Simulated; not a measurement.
# C8H18O6: single points with varied inputs

Aim: run C8H18O6 under a spread of inputs, and see what each costs and gives.

The runs use an electronic-structure code, Gaussian basis; the settings change from run to run.

**1. The geometry**

The structure was relaxed beforehand with PBE-D4/def2-SVP.

SMILES `CCOCOCOCOCOCOC`, 32 atoms, charge 0, spin multiplicity 1.

Atoms are counted from 1 here; the program's logs count them from 0.

Bond lengths: C1–C2 1.524 Å, C1–H15 1.110 Å, C1–H16 1.109 Å, C1–H17 1.110 Å, C2–O3 1.432 Å, C2–H18 1.110 Å, C2–H19 1.112 Å, O3–C4 1.395 Å, C4–O5 1.422 Å, C4–H20 1.109 Å, C4–H21 1.120 Å, O5–C6 1.399 Å, C6–O7 1.419 Å, C6–H22 1.111 Å, C6–H23 1.115 Å, O7–C8 1.417 Å, C8–O9 1.413 Å, C8–H24 1.109 Å and more. Angles: C2–C1–H15 111.8°, C2–C1–H16 110.8°, C2–C1–H17 110.5°, H15–C1–H16 107.9°, H15–C1–H17 107.4°, H16–C1–H17 108.4°, C1–C2–O3 112.3°, C1–C2–H18 110.1°, C1–C2–H19 111.7°, O3–C2–H18 105.2°, O3–C2–H19 110.5°, H18–C2–H19 106.7°, C2–O3–C4 117.1°, O3–C4–O5 114.5°, O3–C4–H20 106.8°, O3–C4–H21 111.8°, O5–C4–H20 104.7°, O5–C4–H21 109.1° and more.

**2. revPBE/def2-mTZVP**

This run has multiplicity 3, D3(BJ) with three-body dispersion.

The input, in.yaml:

```yaml
crystal:
  periodic: [false, false, false]
  atoms:
    - {symbol: C, position_ang: [4.820331, 0.950415, -0.613240]}
    - {symbol: C, position_ang: [3.477783, 0.233134, -0.691217]}
    - {symbol: O, position_ang: [3.515939, -1.059783, -0.075632]}
    - {symbol: C, position_ang: [3.350355, -1.108625, 1.308376]}
    - {symbol: O, position_ang: [2.035173, -1.441309, 1.733958]}
    - {symbol: C, position_ang: [1.142756, -0.385880, 1.952205]}
    - {symbol: O, position_ang: [0.666664, 0.227518, 0.764186]}
    - {symbol: C, position_ang: [-0.130514, -0.630384, -0.033003]}
    - {symbol: O, position_ang: [-1.401263, -0.864506, 0.538253]}
    - {symbol: C, position_ang: [-2.267978, 0.251050, 0.459057]}
    - {symbol: O, position_ang: [-2.723217, 0.486585, -0.856558]}
    - {symbol: C, position_ang: [-3.691232, -0.458784, -1.290795]}
    - {symbol: O, position_ang: [-4.938252, -0.286559, -0.685223]}
    - {symbol: C, position_ang: [-5.593366, 0.911804, -1.066179]}
    - {symbol: H, position_ang: [5.103129, 1.181188, 0.434997]}
    - {symbol: H, position_ang: [5.625151, 0.328667, -1.054925]}
    - {symbol: H, position_ang: [4.779486, 1.912454, -1.164486]}
    - {symbol: H, position_ang: [3.208272, 0.043202, -1.751396]}
    - {symbol: H, position_ang: [2.657229, 0.846799, -0.258657]}
    - {symbol: H, position_ang: [3.984064, -1.940810, 1.678247]}
    - {symbol: H, position_ang: [3.663701, -0.151019, 1.798567]}
    - {symbol: H, position_ang: [0.295639, -0.821850, 2.523565]}
    - {symbol: H, position_ang: [1.618915, 0.440921, 2.528882]}
    - {symbol: H, position_ang: [0.350818, -1.623785, -0.140301]}
    - {symbol: H, position_ang: [-0.220820, -0.125453, -1.017410]}
    - {symbol: H, position_ang: [-1.749102, 1.181358, 0.772979]}
    - {symbol: H, position_ang: [-3.114680, 0.023549, 1.140379]}
    - {symbol: H, position_ang: [-3.367892, -1.492075, -1.041821]}
    - {symbol: H, position_ang: [-3.746752, -0.324174, -2.396675]}
    - {symbol: H, position_ang: [-4.998268, 1.813871, -0.802077]}
    - {symbol: H, position_ang: [-6.560493, 0.945566, -0.529354]}
    - {symbol: H, position_ang: [-5.791599, 0.936916, -2.164732]}
basis:
  gaussian: {orbitals: def2-mTZVP}
magnetization: {spin_polarized: true, initial_magnetization: 2}
hamiltonian: {xc: {name: revPBE}, dispersion: d3bjatm}
scf: {omitted_lower_state_checks: [starts]}
output: {forces: true}
```

The run is started by

```
dft run in.yaml --threads 4 --pin off --events-out ev --progress --plain --max-ram 9574MiB
```

Log:

```text
Functional definition: revPBE
  name "revPBE"
  cite "Zhang & Yang, Phys. Rev. Lett. 80, 890 (1998) doi:10.1103/PhysRevLett.80.890"
  cite "Perdew, Burke & Ernzerhof, Phys. Rev. Lett. 77, 3865 (1996) doi:10.1103/PhysRevLett.77.3865"
  parameter kappa = 1.245
  parameter beta = 0.06672455060314922
  exchange = pbe_x(kappa = kappa, mu = beta*pi^2/3)
  correlation = pbe_c(beta = beta)
these checks for a lower state are left out or cut short: starts
3176 factors; their error is unknown
mean field evaluation 1: about -20834.7196 eV, gradient 7.7e1 eV
mean field evaluation 2: about -20274.7371 eV, gradient 2.3e2 eV
mean field evaluation 4: about -20853.9936 eV, gradient 4.5e1 eV
mean field evaluation 8: about -20861.9090 eV, gradient 1.9e1 eV
mean field evaluation 16: about -20863.7784 eV, gradient 7.3e-2 eV
mean field -20863.59834817 eV, -766.7230974405 hartree, gradient 4.8e-6 eV, S^2 2.001566; 0 other end points of the search recorded, 0 dependent functions left out
the calculation of the forces begins
reference -20863.59844755 eV, -766.7231010927 hartree; 58, 56 occupied and 292, 294 virtual orbitals, 3176 factors
Total energy: -20865.39475637 eV, -766.7891142240 hartree
Atom 0 at     4.820331     0.950415    -0.613240 Å, force     0.749940     0.191416     0.324081 eV/Å
Atom 1 at     3.477783     0.233134    -0.691217 Å, force    -0.442187    -0.164090    -0.855593 eV/Å
Atom 2 at     3.515939    -1.059783    -0.075632 Å, force    -0.430667    -0.031680    -0.957470 eV/Å
Atom 3 at     3.350355    -1.108625     1.308376 Å, force     1.579657     0.012101     1.874894 eV/Å
Atom 4 at     2.035173    -1.441309     1.733958 Å, force     0.088984    -0.747002    -0.688444 eV/Å
Atom 5 at     1.142756    -0.385880     1.952205 Å, force    -1.004947     0.732713     1.298758 eV/Å
Atom 6 at     0.666664     0.227518     0.764186 Å, force     0.037516     0.228449    -0.359007 eV/Å
Atom 7 at    -0.130514    -0.630384    -0.033003 Å, force     0.759161    -0.450287    -0.671485 eV/Å
Atom 8 at    -1.401263    -0.864506     0.538253 Å, force    -0.124250    -0.380733     0.138185 eV/Å
Atom 9 at    -2.267978     0.251050     0.459057 Å, force    -0.492000     0.671910     0.835393 eV/Å
Atom 10 at    -2.723217     0.486585    -0.856558 Å, force    -0.013611     0.212101    -0.209309 eV/Å
Atom 11 at    -3.691232    -0.458784    -1.290795 Å, force     0.676439    -0.859768    -0.707734 eV/Å
Atom 12 at    -4.938252    -0.286559    -0.685223 Å, force    -0.377713    -0.160343     0.276675 eV/Å
Atom 13 at    -5.593366     0.911804    -1.066179 Å, force    -0.689179     0.861955    -0.235832 eV/Å
Atom 14 at     5.103129     1.181188     0.434997 Å, force    -0.175877     0.042955    -0.105161 eV/Å
Atom 15 at     5.625151     0.328667    -1.054925 Å, force    -0.262116     0.054235     0.019232 eV/Å
Atom 16 at     4.779486     1.912454    -1.164486 Å, force    -0.214150    -0.156672     0.020959 eV/Å
Atom 17 at     3.208272     0.043202    -1.751396 Å, force     0.138516    -0.054343     0.084920 eV/Å
Atom 18 at     2.657229     0.846799    -0.258657 Å, force     0.145422     0.092790     0.403408 eV/Å
Atom 19 at     3.984064    -1.940810     1.678247 Å, force    -0.201169     0.064700    -0.172331 eV/Å
Atom 20 at     3.663701    -0.151019     1.798567 Å, force    -0.176762    -0.039022    -0.188771 eV/Å
Atom 21 at     0.295639    -0.821850     2.523565 Å, force     0.174948    -0.043485    -0.171728 eV/Å
Atom 22 at     1.618915     0.440921     2.528882 Å, force     0.179676    -0.059682    -0.220332 eV/Å
Atom 23 at     0.350818    -1.623785    -0.140301 Å, force    -0.185446     0.200982     0.039882 eV/Å
Atom 24 at    -0.220820    -0.125453    -1.017410 Å, force    -0.021045     0.030955     0.137605 eV/Å
Atom 25 at    -1.749102     1.181358     0.772979 Å, force    -0.039972    -0.157091    -0.138880 eV/Å
Atom 26 at    -3.114680     0.023549     1.140379 Å, force     0.235498     0.002098    -0.136982 eV/Å
Atom 27 at    -3.367892    -1.492075    -1.041821 Å, force    -0.112970     0.239310    -0.018119 eV/Å
Atom 28 at    -3.746752    -0.324174    -2.396675 Å, force    -0.097324     0.053905     0.222243 eV/Å
Atom 29 at    -4.998268     1.813871    -0.802077 Å, force    -0.080032    -0.227921    -0.053781 eV/Å
Atom 30 at    -6.560493     0.945566    -0.529354 Å, force     0.224394    -0.090162    -0.034874 eV/Å
Atom 31 at    -5.791599     0.936916    -2.164732 Å, force     0.151269    -0.070293     0.249597 eV/Å
Dipole moment:    -0.476792     0.045963    -0.249241 e Å
Checks for a lower state left out: starts
```

It took 33 s on 4 threads of AMD EPYC 7R43, shared host; peak memory 0.98 GiB.

Largest force 2.452 eV/Å, dipole 2.59 D, ⟨S²⟩ 2.002.

**3. B3LYP5/6-31G**

This run has charge +1, multiplicity 2, restricted open-shell orbitals, coordinates scaled by 1.05, the search for lower states set to full.

The input, in.yaml:

```yaml
crystal:
  periodic: [false, false, false]
  atoms:
    - {symbol: C, position_ang: [5.061348, 0.997936, -0.643902]}
    - {symbol: C, position_ang: [3.651672, 0.244791, -0.725778]}
    - {symbol: O, position_ang: [3.691736, -1.112772, -0.079414]}
    - {symbol: C, position_ang: [3.517873, -1.164056, 1.373795]}
    - {symbol: O, position_ang: [2.136932, -1.513375, 1.820656]}
    - {symbol: C, position_ang: [1.199894, -0.405174, 2.049816]}
    - {symbol: O, position_ang: [0.699997, 0.238894, 0.802395]}
    - {symbol: C, position_ang: [-0.137039, -0.661903, -0.034653]}
    - {symbol: O, position_ang: [-1.471326, -0.907731, 0.565166]}
    - {symbol: C, position_ang: [-2.381377, 0.263602, 0.482010]}
    - {symbol: O, position_ang: [-2.859378, 0.510914, -0.899386]}
    - {symbol: C, position_ang: [-3.875794, -0.481723, -1.355335]}
    - {symbol: O, position_ang: [-5.185164, -0.300887, -0.719484]}
    - {symbol: C, position_ang: [-5.873035, 0.957395, -1.119488]}
    - {symbol: H, position_ang: [5.358285, 1.240247, 0.456747]}
    - {symbol: H, position_ang: [5.906409, 0.345100, -1.107671]}
    - {symbol: H, position_ang: [5.018461, 2.008076, -1.222710]}
    - {symbol: H, position_ang: [3.368686, 0.045362, -1.838966]}
    - {symbol: H, position_ang: [2.790090, 0.889139, -0.271590]}
    - {symbol: H, position_ang: [4.183268, -2.037851, 1.762159]}
    - {symbol: H, position_ang: [3.846887, -0.158569, 1.888495]}
    - {symbol: H, position_ang: [0.310421, -0.862943, 2.649743]}
    - {symbol: H, position_ang: [1.699861, 0.462967, 2.655326]}
    - {symbol: H, position_ang: [0.368359, -1.704974, -0.147316]}
    - {symbol: H, position_ang: [-0.231861, -0.131725, -1.068281]}
    - {symbol: H, position_ang: [-1.836557, 1.240426, 0.811628]}
    - {symbol: H, position_ang: [-3.270414, 0.024726, 1.197398]}
    - {symbol: H, position_ang: [-3.536287, -1.566679, -1.093912]}
    - {symbol: H, position_ang: [-3.934089, -0.340383, -2.516509]}
    - {symbol: H, position_ang: [-5.248181, 1.904564, -0.842181]}
    - {symbol: H, position_ang: [-6.888518, 0.992844, -0.555822]}
    - {symbol: H, position_ang: [-6.081179, 0.983762, -2.272969]}
basis:
  gaussian: {orbitals: 6-31G}
total_charge: 1
magnetization: {spin_polarized: false, initial_magnetization: 1}
hamiltonian: {xc: {name: B3LYP5}}
scf: {lower_state_search: full}
output: {forces: true}
```

Launched as before.

Log:

```text
Functional definition: B3LYP5
  name "B3LYP5"
  cite "Stephens, Devlin, Chabalowski & Frisch, J. Phys. Chem. 98, 11623 (1994) doi:10.1021/j100096a001"
  cite "Becke, Phys. Rev. A 38, 3098 (1988) doi:10.1103/PhysRevA.38.3098"
  cite "Lee, Yang & Parr, Phys. Rev. B 37, 785 (1988) doi:10.1103/PhysRevB.37.785"
  cite "Vosko, Wilk & Nusair, Can. J. Phys. 58, 1200 (1980) doi:10.1139/p80-159"
  parameter a0 = 0.2
  parameter ax = 0.72
  parameter ac = 0.81
  exchange = (1 - a0 - ax)*slater_x + ax*b88_x + a0*exact_x
  correlation = (1 - ac)*vwn5_c + ac*lyp_c
2042 factors; integrals over basis functions are off by at most 2.1e-4 eV
mean field evaluation 1: about -20823.2587 eV, gradient 8.9e1 eV
mean field evaluation 2: about -20823.7826 eV, gradient 8.9e1 eV
mean field evaluation 4: about -20829.2100 eV, gradient 6.9e1 eV
mean field evaluation 8: about -20838.9150 eV, gradient 2.6e1 eV
mean field evaluation 16: about -20841.0560 eV, gradient 6.4e0 eV
mean field evaluation 32: about -20841.2910 eV, gradient 4.8e-4 eV
mean field evaluation 64: about -20841.1555 eV, gradient 7.8e-1 eV
mean field evaluation 96: about -20841.3045 eV, gradient 1.5e-2 eV
mean field evaluation 128: about -20815.4103 eV, gradient 8.7e1 eV
mean field evaluation 160: about -20840.7849 eV, gradient 4.6e0 eV
mean field evaluation 192: about -20840.5428 eV, gradient 1.6e1 eV
mean field evaluation 224: about -20841.1700 eV, gradient 7.2e-1 eV
mean field evaluation 256: about -20635.6558 eV, gradient 1.1e2 eV
mean field evaluation 288: about -20841.2792 eV, gradient 8.8e-1 eV
mean field evaluation 320: about -20838.1372 eV, gradient 2.7e1 eV
mean field -20841.30449964 eV, -765.9038136180 hartree, gradient 2.9e-6 eV, S^2 0.750000; 27 other end points of the search recorded, 0 dependent functions left out
the calculation of the forces begins
reference -20841.30483374 eV, -765.9038258962 hartree; 57, 56 occupied and 105, 106 virtual orbitals, 2042 factors
Total energy: -20841.30483374 eV, -765.9038258962 hartree
Atom 0 at     5.061348     0.997936    -0.643902 Å, force     0.963826     0.172359     0.351668 eV/Å
Atom 1 at     3.651672     0.244791    -0.725778 Å, force    -0.883570     0.858035    -1.355040 eV/Å
Atom 2 at     3.691736    -1.112772    -0.079414 Å, force    -0.452144     1.133203     0.337657 eV/Å
Atom 3 at     3.517873    -1.164056     1.373795 Å, force     1.391272    -0.048207     2.188304 eV/Å
Atom 4 at     2.136932    -1.513375     1.820656 Å, force     0.393427     1.024015    -0.872553 eV/Å
Atom 5 at     1.199894    -0.405174     2.049816 Å, force    -0.672834     0.771141     1.467568 eV/Å
Atom 6 at     0.699997     0.238894     0.802395 Å, force    -0.190998    -1.283431     0.194107 eV/Å
Atom 7 at    -0.137039    -0.661903    -0.034653 Å, force     0.623037    -0.627842    -1.302167 eV/Å
Atom 8 at    -1.471326    -0.907731     0.565166 Å, force     0.333311     1.255707    -0.656818 eV/Å
Atom 9 at    -2.381377     0.263602     0.482010 Å, force    -0.476224     0.854255     1.473637 eV/Å
Atom 10 at    -2.859378     0.510914    -0.899386 Å, force    -0.631164    -1.054507     0.773175 eV/Å
Atom 11 at    -3.875794    -0.481723    -1.355335 Å, force     0.921083    -1.499846    -1.238858 eV/Å
Atom 12 at    -5.185164    -0.300887    -0.719484 Å, force     0.598827     1.163197    -0.780091 eV/Å
Atom 13 at    -5.873035     0.957395    -1.119488 Å, force    -1.250145     1.353548    -0.195348 eV/Å
Atom 14 at     5.358285     1.240247     0.456747 Å, force    -0.558533    -0.423790    -1.823792 eV/Å
Atom 15 at     5.906409     0.345100    -1.107671 Å, force    -1.535280     1.054906     0.749139 eV/Å
Atom 16 at     5.018461     2.008076    -1.222710 Å, force    -0.169670    -1.771923     0.913391 eV/Å
Atom 17 at     3.368686     0.045362    -1.838966 Å, force     0.635910     0.106426     1.995629 eV/Å
Atom 18 at     2.790090     0.889139    -0.271590 Å, force     1.443227    -1.171219    -0.401740 eV/Å
Atom 19 at     4.183268    -2.037851     1.762159 Å, force    -1.340835     1.533322    -0.913074 eV/Å
Atom 20 at     3.846887    -0.158569     1.888495 Å, force    -0.646660    -1.714735    -1.106020 eV/Å
Atom 21 at     0.310421    -0.862943     2.649743 Å, force     1.669866     0.634681    -1.155915 eV/Å
Atom 22 at     1.699861     0.462967     2.655326 Å, force    -0.846297    -1.555536    -1.210062 eV/Å
Atom 23 at     0.368359    -1.704974    -0.147316 Å, force    -1.018783     1.835976     0.327831 eV/Å
Atom 24 at    -0.231861    -0.131725    -1.068281 Å, force     0.143622    -0.841512     1.944953 eV/Å
Atom 25 at    -1.836557     1.240426     0.811628 Å, force    -0.927879    -1.764132    -0.761383 eV/Å
Atom 26 at    -3.270414     0.024726     1.197398 Å, force     1.677606     0.307848    -1.321770 eV/Å
Atom 27 at    -3.536287    -1.566679    -1.093912 Å, force    -0.712517     2.014277    -0.352686 eV/Å
Atom 28 at    -3.934089    -0.340383    -2.516509 Å, force     0.002501    -0.097155     2.162097 eV/Å
Atom 29 at    -5.248181     1.904564    -0.842181 Å, force    -0.894282    -1.736322    -0.443269 eV/Å
Atom 30 at    -6.888518     0.992844    -0.555822 Å, force     1.898040    -0.260041    -0.914782 eV/Å
Atom 31 at    -6.081179     0.983762    -2.272969 Å, force     0.512259    -0.222698     1.926212 eV/Å
Dipole moment:     0.013957     0.654682    -0.230484 e Å
```

Wall time 2.3 min (4 threads of AMD EPYC 7R43, shared host); peak memory 0.92 GiB.

Largest force 2.594 eV/Å.

(Part 1 of 2 ends here.)
